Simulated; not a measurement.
# TiSi2 (Zhiqinite): further runs on the relaxed cell, part 3 of 4

This session takes TiSi2 (Zhiqinite) and sets out to relax it again with other functionals.

DFT PBE, scalar-relativistic, plane waves, PAW. The steps go on from the part before. Steps at another level of theory say so in their titles or inputs.

## (4) Relaxing with LDA

The input, input.yaml:

```yaml
crystal:
  lattice:
    - [0.0, 4.1351811271, 4.2795976061]
    - [2.4038689107, 0.0, 4.2795976061]
    - [2.4038689107, 4.1351811271, 0.0]
  atoms:
    - { symbol: Ti, position: [0.75, 0.75, 0.75] }
    - { symbol: Ti, position: [0.5, 0.5, 0.5] }
    - { symbol: Si, position: [0.086824459, 0.413175541, 0.086824459] }
    - { symbol: Si, position: [0.413175541, 0.086824459, 0.413175541] }
    - { symbol: Si, position: [0.163175541, 0.836824459, 0.163175541] }
    - { symbol: Si, position: [0.836824459, 0.163175541, 0.836824459] }
basis:
  ecutwfc: 420
kpoints:
  mp_grid: { grid: [10, 10, 10] }
hamiltonian:
  xc: lda
scf:
  occupations: { method: gaussian, width: 0.1 }
output:
  forces: true
  stress: true
  eigenvalues: true
relax:
  adjacent_minimum: "off"
  f_tol: 0.005
  max_steps: 50
  cell: { stress_tol: 0.05 }
```

Started as:

```console
> dft run input.yaml --threads 2 --pin off --max-ram 5120MiB --backend cpu --events-out ev --progress --plain --runs-dir out
```

The program printed:

```text
Warning: RAYON_NUM_THREADS=2 ignored (pool sized by the plan → 2); use --threads N
Engine: dft, aarch64-unknown-linux-gnu
Pseudopotentials: kind: paw
Pseudopotential: Ti, paw, valence charge 12, recommended cutoff 420 eV (normal), Ti.paw
Pseudopotential: Si, paw, valence charge 4, recommended cutoff 420 eV (normal), Si.paw
Functional definition: SPW92
  exchange = slater_x
  correlation = pw_c
Crystal: 6 atoms, lattice volume = 85.082 Å³
Basis set: ecut = 420 eV, 1627 PW (Γ)
Bands: 26, of which v1, the nominal top of the filled ones, is band 20 counted from 1 (19 counted from 0)
Symmetry: 8 space group operations
Space group: Fddd (ITA 70), of the structure as read, at distance tolerance 4.4e-5 Å
k-points: 171 of 1000
Non-local potential: Ti, projectors of the file, l = 0: 3, l = 1: 2, l = 2: 3, l = 3: 1
Non-local potential: Si, projectors of the file, l = 0: 2, l = 1: 2, l = 2: 2
PAW form: soft (Blöchl's): semilocal exchange-correlation on the pseudo side does not see the compensation charge
PAW frozen core: Ti, regenerated for the run's functional, and the local potential with it (the file was generated under x = pbe(κ = 0.804, μ = 0.2195149727645171), c = pbe(β = 0.06672455060314922))
PAW frozen core: Si, regenerated for the run's functional, and the local potential with it (the file was generated under x = pbe(κ = 0.804, μ = 0.2195149727645171), c = pbe(β = 0.06672455060314922))
PAW one-centre angular grid: Ti, 590 points (default); XC on 64 Gauss nodes
PAW one-centre angular grid: Si, 110 points (default); XC on 64 Gauss nodes
Initial density: superposition of atomic densities (neutral atoms: chi_scale 0, normalization atom), corrected by the library's trained network
Initial wavefunctions: pseudopotential atomic-orbital guess
Functional: x = slater, c = lda
SCF iter   1: F=—  HF=-7339.139763 eV  |F-HF|=—  |Δ(HF+E_count)|=         —  Δρ=6.39e-3  dr2=5.12e-2  ethr=1.77e-3  ⟨swp⟩=6.1  Hψ=22019  notcnv=0
preconditioner: auto → Kerker (q_TF=auto, 2.406 Å⁻¹)  [metal: Δε(μ)=0.001 eV  Ē_g=6.227 eV  σ=0.100 eV  W_gap=0.01  n_scr=16 (ndim 8)  ℏωp=19.7 eV  f_vac=0.000  D(μ)=2.19/eV (n_scr^D=16)]
SCF iter   2: F=—  HF=-7339.131803 eV  |F-HF|=—  |Δ(HF+E_count)|=   7.96e-3  Δρ=3.56e-3  dr2=1.27e-2  ethr=1.28e-4  ⟨swp⟩=1.0  Hψ=5814  notcnv=0  defer=1
SCF iter   3: F=—  HF=-7339.128900 eV  |F-HF|=—  |Δ(HF+E_count)|=   2.90e-3  Δρ=7.54e-4  dr2=7.13e-4  ethr=3.17e-5  ⟨swp⟩=2.6  Hψ=5961  notcnv=0  defer=1
SCF iter   4: F=—  HF=-7339.128724 eV  |F-HF|=—  |Δ(HF+E_count)|=   1.76e-4  Δρ=1.46e-4  dr2=1.63e-5  ethr=1.78e-6  ⟨swp⟩=2.1  Hψ=5643  notcnv=0  defer=1
SCF iter   5: F=—  HF=-7339.128721 eV  |F-HF|=—  |Δ(HF+E_count)|=   3.14e-6  Δρ=2.52e-5  dr2=3.83e-7  ethr=4.07e-8  ⟨swp⟩=2.0  Hψ=6150  notcnv=0  defer=1
SCF iter   6: F=-7339.128721 eV  HF=-7339.128721 eV  |F-HF|=5.45e-9  |Δ(HF+E_count)|=   4.35e-8  Δρ=3.43e-6  dr2=1.01e-8  ethr=2.50e-10  ⟨swp⟩=8.7  Hψ=19071  notcnv=0
SCF 1 converged in 6 iterations: F = -7339.128721 eV  dr2 = 1.01e-8
relax step   1: F+E_penalty+E_count = -7339.12872106 eV  Δ(F+E_penalty+E_count) = +0.000e0 eV  max|allowed force component| = 4.535e-2 eV/Å  Δτ_max = 0.0000 Å  P = -6.999 GPa  Ω = 85.082 Å³  (6 SCF iters, dr2 threshold 1.00e-7 eV, accepted)
Crystal: 6 atoms, lattice volume = 80.453 Å³
Basis set: ecut = 420 eV, 1573 PW (Γ)
Initial density: handed on by an earlier stage of this run
Initial wavefunctions: those handed on with the density
iter 1 solved again at ethr=4.69e-5 eV; its pass at ethr=3.10e-3 eV (dr2=1.88e-2 eV) is discarded
SCF iter   1: F=—  HF=-7339.222912 eV  |F-HF|=—  |Δ(HF+E_count)|=         —  Δρ=3.29e-3  dr2=1.87e-2  ethr=4.69e-5  ⟨swp⟩=1.0  Hψ=26921  notcnv=0
preconditioner: auto → Kerker (q_TF=auto, 2.428 Å⁻¹)  [metal: Δε(μ)=0.013 eV  Ē_g=6.515 eV  σ=0.100 eV  W_gap=0.07  n_scr=16 (ndim 8)  ℏωp=20.3 eV  f_vac=0.000  D(μ)=2.15/eV (n_scr^D=16)]
SCF iter   2: F=—  HF=-7339.219962 eV  |F-HF|=—  |Δ(HF+E_count)|=   2.95e-3  Δρ=1.71e-3  dr2=5.03e-3  ethr=4.68e-5  ⟨swp⟩=1.1  Hψ=4468  notcnv=0
SCF iter   3: F=—  HF=-7339.218459 eV  |F-HF|=—  |Δ(HF+E_count)|=   1.50e-3  Δρ=3.87e-4  dr2=2.20e-4  ethr=1.26e-5  ⟨swp⟩=2.6  Hψ=6289  notcnv=0
SCF iter   4: F=—  HF=-7339.218396 eV  |F-HF|=—  |Δ(HF+E_count)|=   6.26e-5  Δρ=9.78e-5  dr2=8.10e-6  ethr=5.51e-7  ⟨swp⟩=2.0  Hψ=6393  notcnv=0
iter 5 did not close the SCF: its close was put off for the readings that it lacked (scf_convergence_deferred on its scf_iter line)
SCF iter   5: F=-7339.218395 eV  HF=-7339.218395 eV  |F-HF|=2.46e-8  |Δ(HF+E_count)|=   1.27e-6  Δρ=1.22e-5  dr2=9.33e-8  ethr=2.03e-8  ⟨swp⟩=2.1  Hψ=5557  notcnv=0
SCF iter   6: F=-7339.218395 eV  HF=-7339.218395 eV  |F-HF|=5.39e-9  |Δ(HF+E_count)|=   5.91e-9  Δρ=3.51e-6  dr2=8.97e-9  ethr=2.33e-10  ⟨swp⟩=2.2  Hψ=15969  notcnv=0
SCF 2 converged in 6 iterations: F = -7339.218395 eV  dr2 = 8.97e-9
relax step   2: F+E_penalty+E_count = -7339.21839497 eV  Δ(F+E_penalty+E_count) = -8.967e-2 eV  max|allowed force component| = 4.577e-3 eV/Å  Δτ_max = 0.0081 Å  P = +0.944 GPa  Ω = 80.453 Å³  energy of the carried Pulay correction = +1.691e-3 eV  (6 SCF iters, dr2 threshold 6.00e-7 eV, accepted)
Crystal: 6 atoms, lattice volume = 81.066 Å³
Basis set: ecut = 420 eV, 1565 PW (Γ)
iter 1 solved again at ethr=3.04e-6 eV; its pass at ethr=3.10e-3 eV (dr2=1.22e-3 eV) is discarded
SCF iter   1: F=—  HF=-7339.223280 eV  |F-HF|=—  |Δ(HF+E_count)|=         —  Δρ=1.20e-3  dr2=1.25e-3  ethr=3.04e-6  ⟨swp⟩=1.9  Hψ=23236  notcnv=0
preconditioner: auto → Kerker (q_TF=auto, 2.425 Å⁻¹)  [metal: Δε(μ)=0.012 eV  Ē_g=6.508 eV  σ=0.100 eV  W_gap=0.07  n_scr=16 (ndim 8)  ℏωp=20.2 eV  f_vac=0.000  D(μ)=2.09/eV (n_scr^D=16)]
SCF iter   2: F=—  HF=-7339.222968 eV  |F-HF|=—  |Δ(HF+E_count)|=   3.12e-4  Δρ=6.37e-4  dr2=3.76e-4  ethr=3.04e-6  ⟨swp⟩=1.0  Hψ=4446  notcnv=0
SCF iter   3: F=—  HF=-7339.222825 eV  |F-HF|=—  |Δ(HF+E_count)|=   1.43e-4  Δρ=9.82e-5  dr2=9.26e-6  ethr=9.41e-7  ⟨swp⟩=2.7  Hψ=6810  notcnv=0
iter 4 did not close the SCF: its close was put off for the readings that it lacked (scf_convergence_deferred on its scf_iter line)
SCF iter   4: F=-7339.222822 eV  HF=-7339.222822 eV  |F-HF|=3.33e-7  |Δ(HF+E_count)|=   2.64e-6  Δρ=2.52e-5  dr2=4.49e-7  ethr=2.32e-8  ⟨swp⟩=2.3  Hψ=6700  notcnv=0
iter 5 did not close the SCF: its close was put off for the readings that it lacked (scf_convergence_deferred on its scf_iter line)
SCF iter   5: F=-7339.222822 eV  HF=-7339.222822 eV  |F-HF|=2.73e-9  |Δ(HF+E_count)|=   8.12e-8  Δρ=5.71e-6  dr2=1.38e-8  ethr=1.12e-9  ⟨swp⟩=3.0  Hψ=7952  notcnv=0
SCF iter   6: F=-7339.222822 eV  HF=-7339.222822 eV  |F-HF|=4.02e-10  |Δ(HF+E_count)|=   1.07e-9  Δρ=7.65e-7  dr2=5.80e-10  ethr=3.44e-11  ⟨swp⟩=1.3  Hψ=11259  notcnv=0
SCF 3 converged in 6 iterations: F = -7339.222822 eV  dr2 = 5.80e-10
relax step   3: F+E_penalty+E_count = -7339.22282241 eV  Δ(F+E_penalty+E_count) = -4.427e-3 eV  max|allowed force component| = 1.717e-2 eV/Å  Δτ_max = 0.0009 Å  P = -0.036 GPa  Ω = 81.066 Å³  energy of the carried Pulay correction = +1.462e-3 eV  (6 SCF iters, dr2 threshold 6.00e-7 eV, accepted)
Crystal: 6 atoms, lattice volume = 81.037 Å³
iter 1 solved again at ethr=1.15e-7 eV; its pass at ethr=3.10e-3 eV (dr2=4.62e-5 eV) is discarded
SCF iter   1: F=—  HF=-7339.223045 eV  |F-HF|=—  |Δ(HF+E_count)|=         —  Δρ=2.28e-4  dr2=5.71e-5  ethr=1.15e-7  ⟨swp⟩=2.0  Hψ=22004  notcnv=0
preconditioner: auto → Kerker (q_TF=auto, 2.425 Å⁻¹)  [metal: Δε(μ)=0.011 eV  Ē_g=6.505 eV  σ=0.100 eV  W_gap=0.06  n_scr=16 (ndim 8)  ℏωp=20.2 eV  f_vac=0.000  D(μ)=2.10/eV (n_scr^D=16)]
SCF iter   2: F=—  HF=-7339.223031 eV  |F-HF|=—  |Δ(HF+E_count)|=   1.36e-5  Δρ=1.22e-4  dr2=1.72e-5  ethr=1.15e-7  ⟨swp⟩=1.0  Hψ=4450  notcnv=0
SCF iter   3: F=—  HF=-7339.223025 eV  |F-HF|=—  |Δ(HF+E_count)|=   6.25e-6  Δρ=2.09e-5  dr2=4.74e-7  ethr=4.30e-8  ⟨swp⟩=2.4  Hψ=6262  notcnv=0
iter 4 did not close the SCF: its close was put off for the readings that it lacked (scf_convergence_deferred on its scf_iter line)
SCF iter   4: F=-7339.223025 eV  HF=-7339.223025 eV  |F-HF|=1.17e-8  |Δ(HF+E_count)|=   1.37e-7  Δρ=5.32e-6  dr2=1.88e-8  ethr=1.18e-9  ⟨swp⟩=2.4  Hψ=6797  notcnv=0
iter 5 did not close the SCF: its close was put off for the readings that it lacked (scf_convergence_deferred on its scf_iter line)
SCF iter   5: F=-7339.223025 eV  HF=-7339.223025 eV  |F-HF|=1.65e-10  |Δ(HF+E_count)|=   3.43e-9  Δρ=1.37e-6  dr2=8.52e-10  ethr=4.71e-11  ⟨swp⟩=2.7  Hψ=7729  notcnv=0
SCF iter   6: F=-7339.223025 eV  HF=-7339.223025 eV  |F-HF|=2.36e-11  |Δ(HF+E_count)|=  9.09e-11  Δρ=1.72e-7  dr2=2.96e-11  ethr=2.13e-12  ⟨swp⟩=1.0  Hψ=11764  notcnv=0
SCF 4 converged in 6 iterations: F = -7339.223025 eV  dr2 = 2.96e-11
relax step   4: F+E_penalty+E_count = -7339.22302459 eV  Δ(F+E_penalty+E_count) = -2.022e-4 eV  max|allowed force component| = 1.089e-2 eV/Å  Δτ_max = 0.0010 Å  P = -0.017 GPa  Ω = 81.037 Å³  energy of the carried Pulay correction = +1.473e-3 eV  (6 SCF iters, dr2 threshold 3.80e-7 eV, accepted)
Crystal: 6 atoms, lattice volume = 81.040 Å³
iter 1 solved again at ethr=2.96e-8 eV; its pass at ethr=3.10e-3 eV (dr2=1.18e-5 eV) is discarded
SCF iter   1: F=—  HF=-7339.223058 eV  |F-HF|=—  |Δ(HF+E_count)|=         —  Δρ=8.47e-5  dr2=1.19e-5  ethr=2.96e-8  ⟨swp⟩=2.6  Hψ=21660  notcnv=0
preconditioner: auto → Kerker (q_TF=auto, 2.425 Å⁻¹)  [metal: Δε(μ)=0.012 eV  Ē_g=6.505 eV  σ=0.100 eV  W_gap=0.07  n_scr=16 (ndim 8)  ℏωp=20.2 eV  f_vac=0.000  D(μ)=2.09/eV (n_scr^D=16)]
SCF iter   2: F=—  HF=-7339.223062 eV  |F-HF|=—  |Δ(HF+E_count)|=   3.37e-6  Δρ=4.09e-5  dr2=2.67e-6  ethr=2.96e-8  ⟨swp⟩=1.9  Hψ=4832  notcnv=0
SCF iter   3: F=—  HF=-7339.223055 eV  |F-HF|=—  |Δ(HF+E_count)|=   6.35e-6  Δρ=1.25e-5  dr2=2.36e-7  ethr=6.68e-9  ⟨swp⟩=2.6  Hψ=6334  notcnv=0
iter 4 did not close the SCF: its close was put off for the readings that it lacked (scf_convergence_deferred on its scf_iter line)
SCF iter   4: F=-7339.223055 eV  HF=-7339.223055 eV  |F-HF|=2.39e-9  |Δ(HF+E_count)|=   6.19e-8  Δρ=2.32e-6  dr2=4.11e-9  ethr=5.91e-10  ⟨swp⟩=2.0  Hψ=6055  notcnv=0
iter 5 did not close the SCF: its close was put off for the readings that it lacked (scf_convergence_deferred on its scf_iter line)
SCF iter   5: F=-7339.223055 eV  HF=-7339.223055 eV  |F-HF|=2.64e-11  |Δ(HF+E_count)|=   1.02e-9  Δρ=3.97e-7  dr2=8.54e-11  ethr=1.03e-11  ⟨swp⟩=2.1  Hψ=6678  notcnv=0
SCF iter   6: F=-7339.223055 eV  HF=-7339.223055 eV  |F-HF|=7.28e-12  |Δ(HF+E_count)|=  1.36e-11  Δρ=7.71e-8  dr2=8.20e-12  ethr=1.00e-12  ⟨swp⟩=1.7  Hψ=10114  notcnv=0
SCF 5 converged in 6 iterations: F = -7339.223055 eV  dr2 = 8.20e-12
relax step   5: F+E_penalty+E_count = -7339.22305530 eV  Δ(F+E_penalty+E_count) = -3.071e-5 eV  max|allowed force component| = 2.224e-3 eV/Å  Δτ_max = 0.0012 Å  P = -0.027 GPa  Ω = 81.040 Å³  energy of the carried Pulay correction = +1.472e-3 eV  (6 SCF iters, dr2 threshold 1.09e-8 eV, accepted)
Crystal: 6 atoms, lattice volume = 81.027 Å³
iter 1 solved again at ethr=8.62e-9 eV; its pass at ethr=3.10e-3 eV (dr2=3.45e-6 eV) is discarded
SCF iter   1: F=—  HF=-7339.223066 eV  |F-HF|=—  |Δ(HF+E_count)|=         —  Δρ=4.79e-5  dr2=3.63e-6  ethr=8.62e-9  ⟨swp⟩=2.2  Hψ=21997  notcnv=0
preconditioner: auto → Kerker (q_TF=auto, 2.425 Å⁻¹)  [metal: Δε(μ)=0.013 eV  Ē_g=6.506 eV  σ=0.100 eV  W_gap=0.07  n_scr=16 (ndim 8)  ℏωp=20.2 eV  f_vac=0.000  D(μ)=2.09/eV (n_scr^D=16)]
SCF iter   2: F=—  HF=-7339.223065 eV  |F-HF|=—  |Δ(HF+E_count)|=   7.19e-7  Δρ=2.49e-5  dr2=9.95e-7  ethr=8.62e-9  ⟨swp⟩=1.1  Hψ=4461  notcnv=0
SCF iter   3: F=—  HF=-7339.223065 eV  |F-HF|=—  |Δ(HF+E_count)|=   3.41e-7  Δρ=6.21e-6  dr2=5.57e-8  ethr=2.49e-9  ⟨swp⟩=2.3  Hψ=6194  notcnv=0
iter 4 did not close the SCF: its close was put off for the readings that it lacked (scf_convergence_deferred on its scf_iter line)
SCF iter   4: F=-7339.223065 eV  HF=-7339.223065 eV  |F-HF|=5.06e-10  |Δ(HF+E_count)|=   1.51e-8  Δρ=1.38e-6  dr2=1.28e-9  ethr=1.39e-10  ⟨swp⟩=2.4  Hψ=6774  notcnv=0
iter 5 did not close the SCF: its close was put off for the readings that it lacked (scf_convergence_deferred on its scf_iter line)
SCF iter   5: F=-7339.223065 eV  HF=-7339.223065 eV  |F-HF|=3.09e-11  |Δ(HF+E_count)|=  2.93e-10  Δρ=3.23e-7  dr2=6.84e-11  ethr=3.20e-12  ⟨swp⟩=2.3  Hψ=6989  notcnv=0
SCF iter   6: F=-7339.223065 eV  HF=-7339.223065 eV  |F-HF|=1.82e-12  |Δ(HF+E_count)|=  1.82e-11  Δρ=4.81e-8  dr2=2.81e-12  ethr=1.00e-12  ⟨swp⟩=1.2  Hψ=9642  notcnv=0
SCF 6 converged in 6 iterations: F = -7339.223065 eV  dr2 = 2.81e-12
relax step   6: F+E_penalty+E_count = -7339.22306494 eV  Δ(F+E_penalty+E_count) = -9.633e-6 eV  max|allowed force component| = 2.290e-4 eV/Å  Δτ_max = 0.0003 Å  P = -0.000 GPa  Ω = 81.027 Å³  energy of the carried Pulay correction = +1.476e-3 eV  (6 SCF iters, dr2 threshold 1.07e-8 eV, accepted)
Initial wavefunctions: pseudopotential atomic-orbital guess (no wavefunctions were taken with the density)
iter 1 solved again at ethr=6.23e-8 eV; its pass at ethr=3.10e-3 eV (dr2=2.49e-5 eV) is discarded
SCF iter   1: F=—  HF=-7339.221953 eV  |F-HF|=—  |Δ(HF+E_count)|=         —  Δρ=4.39e-5  dr2=1.73e-7  ethr=6.23e-8  ⟨swp⟩=3.0  Hψ=32603  notcnv=0
SCF iter   2: F=—  HF=-7339.221952 eV  |F-HF|=—  |Δ(HF+E_count)|=   8.24e-7  Δρ=2.57e-5  dr2=1.65e-7  ethr=4.32e-10  ⟨swp⟩=2.0  Hψ=7885  notcnv=0
SCF iter   3: F=—  HF=-7339.221952 eV  |F-HF|=—  |Δ(HF+E_count)|=   1.24e-7  Δρ=2.80e-6  dr2=5.57e-9  ethr=4.12e-10  ⟨swp⟩=2.0  Hψ=5343  notcnv=0
SCF iter   4: F=—  HF=-7339.221952 eV  |F-HF|=—  |Δ(HF+E_count)|=   1.19e-9  Δρ=4.89e-7  dr2=2.09e-10  ethr=1.39e-11  ⟨swp⟩=2.0  Hψ=7547  notcnv=0
iter 5 did not close the SCF: its close was put off for the readings that it lacked (scf_convergence_deferred on its scf_iter line)
SCF iter   5: F=-7339.221952 eV  HF=-7339.221952 eV  |F-HF|=7.28e-12  |Δ(HF+E_count)|=  2.30e-10  Δρ=9.94e-8  dr2=1.15e-11  ethr=1.00e-12  ⟨swp⟩=2.2  Hψ=5531  notcnv=0
SCF iter   6: F=-7339.221952 eV  HF=-7339.221952 eV  |F-HF|=9.09e-13  |Δ(HF+E_count)|=  2.73e-12  Δρ=1.07e-8  dr2=1.53e-13  ethr=1.00e-12  ⟨swp⟩=2.2  Hψ=12102  notcnv=0
SCF 7 converged in 6 iterations: F = -7339.221952 eV  dr2 = 1.53e-13
relax step   7: F+E_penalty+E_count = -7339.22195195 eV  Δ(F+E_penalty+E_count) = +1.113e-3 eV  max|allowed force component| = 2.234e-4 eV/Å  Δτ_max = 0.0000 Å  P = -0.028 GPa  Ω = 81.027 Å³  stress off target by 3.64e-2 GPa  SCF on the basis re-selected at this cell (its energy is not comparable with the rows above)  (6 SCF iters)
basis re-selected at this cell: Δ(F+E_penalty+E_count) = +1.113e-3 eV, ΔP = -0.028 GPa vs the last step (what re-selecting the basis moved, of the pressure what is left beyond the Pulay correction that the steps carried, after the strain that the cell walked since its last selection, with what the two solves' SCF thresholds leave and, on support functions, any second-order correction that the steps lacked; it is no measure of the basis error at this ecutwfc). This SCF's stress stands 3.64e-2 GPa from its target on what of the cell is left free (relax.cell.stress_tol is 5.00e-2 GPa) and its largest allowed force component is 2.23e-4 eV/Å (relax.f_tol is 5.00e-3 eV/Å): within both
SCF converged after 6 iterations
Free energy (F): -7339.221952 eV
Harris-Foulkes:  -7339.221952 eV  (|F-HF|=9.09e-13)
Internal energy: -7339.211513 eV  (E = F + TS)
E sigma→0 (E₀):  -7339.216732 eV
Entropy (-TS):   -0.010439 eV (-1.740 meV/atom)
Fermi energy:    12.875689 eV
--- Per-component energies (eV) ---
  E_band       = -197.189653
  E_kinetic    = 725.480454
  E_local      = -2002.966369  (includes V_loc(G=0)·N_el)
  E_nonlocal   = 130.100785
  E_hartree    = 875.775067
  E_xc         = -422.849097
  E_vxc        = -445.249804  (∫ρ·V_xc dr)
  E_paw        = -3943.113153  (= ΣΔE_a)
  E_vpaw       = -356.105081  (= ΣTr[D̂ρ^β])
  E_aug_tail   = 0.000215  (compensation charges beyond the density's cutoff)
  E_ewald      = -2702.628637
  E_core_change = 0.989224  (= ΣΔE_core)
  E_smearing   = -0.010439  (= −TS)
  E_closure    = -0.000000  (closes the sum)
  Σ components = -7339.221952   (vs F -7339.221952, Δ=0.00e0)
--- Forces (eV/Å), atoms counted from 1 ---
  atom   1  Ti    -0.00000000     0.00000000     0.00000000
  atom   2  Ti     0.00000000    -0.00000000    -0.00000000
  atom   3  Si     0.00000000    -0.00022337    -0.00000000
  atom   4  Si     0.00000000     0.00022337    -0.00000000
  atom   5  Si     0.00000000     0.00022337     0.00000000
  atom   6  Si     0.00000000    -0.00022337     0.00000000
  max |Σ_I F_I| component: 0.00e0 eV/Å
--- Stress (GPa, compression-positive) ---
       -0.020810      -0.000000      -0.000000
       -0.000000      -0.026952       0.000000
       -0.000000       0.000000      -0.036390
  P = ⅓ Tr σ = -0.0281 GPa (-0.281 kbar)
--- Band table (eV; the first three rows and the last of 171) ---
  k-point 0: bands = ["-42.6596", "-42.6240", "-19.3900", "-19.3616", "-19.2828", "-19.2654", "-19.2406", "-19.2285", "0.1474", "6.0689", "7.1970", "7.4195", "7.8286", "9.0363", "9.1540", "10.3636", "10.5787", "10.9122", "11.1657", "11.5225", "11.9182", "14.9944", "16.1378", "16.4223", "16.4254", "16.4841"]
  k-point 1: bands = ["-42.6589", "-42.6246", "-19.3894", "-19.3615", "-19.2856", "-19.2654", "-19.2403", "-19.2287", "0.2564", "5.9350", "6.6576", "7.3314", "8.1340", "9.1038", "9.3339", "10.3020", "10.5439", "10.8523", "11.5176", "11.5459", "11.8992", "14.8864", "16.0880", "16.1537", "16.3982", "16.5184"]
  k-point 2: bands = ["-42.6570", "-42.6264", "-19.3886", "-19.3602", "-19.2937", "-19.2649", "-19.2402", "-19.2283", "0.5768", "5.6028", "5.8090", "7.2582", "8.1483", "9.0239", "9.8721", "9.9625", "10.9605", "11.0954", "11.6936", "11.7302", "12.1738", "14.5762", "15.7802", "15.8669", "16.0460", "16.1432"]
  k-point 170: bands = ["-42.6416", "-42.6416", "-19.3368", "-19.3368", "-19.3213", "-19.3213", "-19.2333", "-19.2333", "2.1224", "2.1224", "7.8644", "7.8644", "8.0074", "8.0074", "9.8808", "9.8808", "11.3470", "11.3470", "11.8643", "11.8643", "13.6672", "13.6672", "16.2455", "16.2455", "16.4796", "16.4796"]
--- Relaxed structure (6 steps of the walk, 6 accepted, 1 SCFs on fresh bases) ---
  F+E_penalty+E_count = -7339.22195195 eV   max|allowed force component| = 2.234e-4 eV/Å   (the final SCF, on the basis selected at the relaxed cell)
  cell:  # Å, volume = 81.0274 Å³
    - [0.0, 4.063467649314059, 4.217132311150857]
    - [2.364219709794592, 0.0, 4.217132311150857]
    - [2.364219709794592, 4.063467649314059, 0.0]
  atoms:
    - { symbol: Ti, position: [0.7499999999999999, 0.7500000000000001, 0.7499999999999996] }
    - { symbol: Ti, position: [0.49999999999999994, 0.5, 0.5] }
    - { symbol: Si, position: [0.08565491091238522, 0.4143450890876148, 0.0856549109123852] }
    - { symbol: Si, position: [0.4143450890876147, 0.08565491091238531, 0.4143450890876147] }
    - { symbol: Si, position: [0.1643450890876148, 0.8356549109123852, 0.1643450890876148] }
    - { symbol: Si, position: [0.8356549109123851, 0.16434508908761492, 0.835654910912385] }
```

Wall time 66 s (2 threads of Arm Neoverse V2, shared host); peak memory 0.58 GiB.

Relaxation path:

| step | energy from step 1 (eV/cell) | largest force component (eV/Å) | pressure (GPa) | volume (Å³) |
| --- | --- | --- | --- | --- |
| 1 | 0.0000 | 0.0453 | -7.00 | 85.08 |
| 2 | -0.0897 | 0.0046 | 0.94 | 80.45 |
| 3 | -0.0941 | 0.0172 | -0.04 | 81.07 |
| 4 | -0.0943 | 0.0109 | -0.02 | 81.04 |
| 5 | -0.0943 | 0.0022 | -0.03 | 81.04 |
| 6 | -0.0943 | 0.0002 | 0.00 | 81.03 |
| 7 | -0.0932 | 0.0002 | -0.03 | 81.03 |

Step 1 is the start. Step 7 repeats the geometry before it on a plane-wave basis chosen anew for that cell, so its energy need not be comparable with the rows above.

Lengths and angles in the start's conventional setting:

|  | before | after | change |
| --- | --- | --- | --- |
| a (Å) | 4.808 | 4.728 | -1.6 % |
| b (Å) | 8.270 | 8.127 | -1.7 % |
| c (Å) | 8.559 | 8.434 | -1.5 % |
| volume (Å³/atom) | 14.18 | 13.50 | -4.8 % |
| shortest distance (Å) | 2.534 | 2.500 | -1.3 % |
| space group (0.01 Å) | Fddd | Fddd | same |

Forces and stress were held to the start's 8 operations: a distortion of lower symmetry was not tested.

(Part 3 of 4 ends here.)
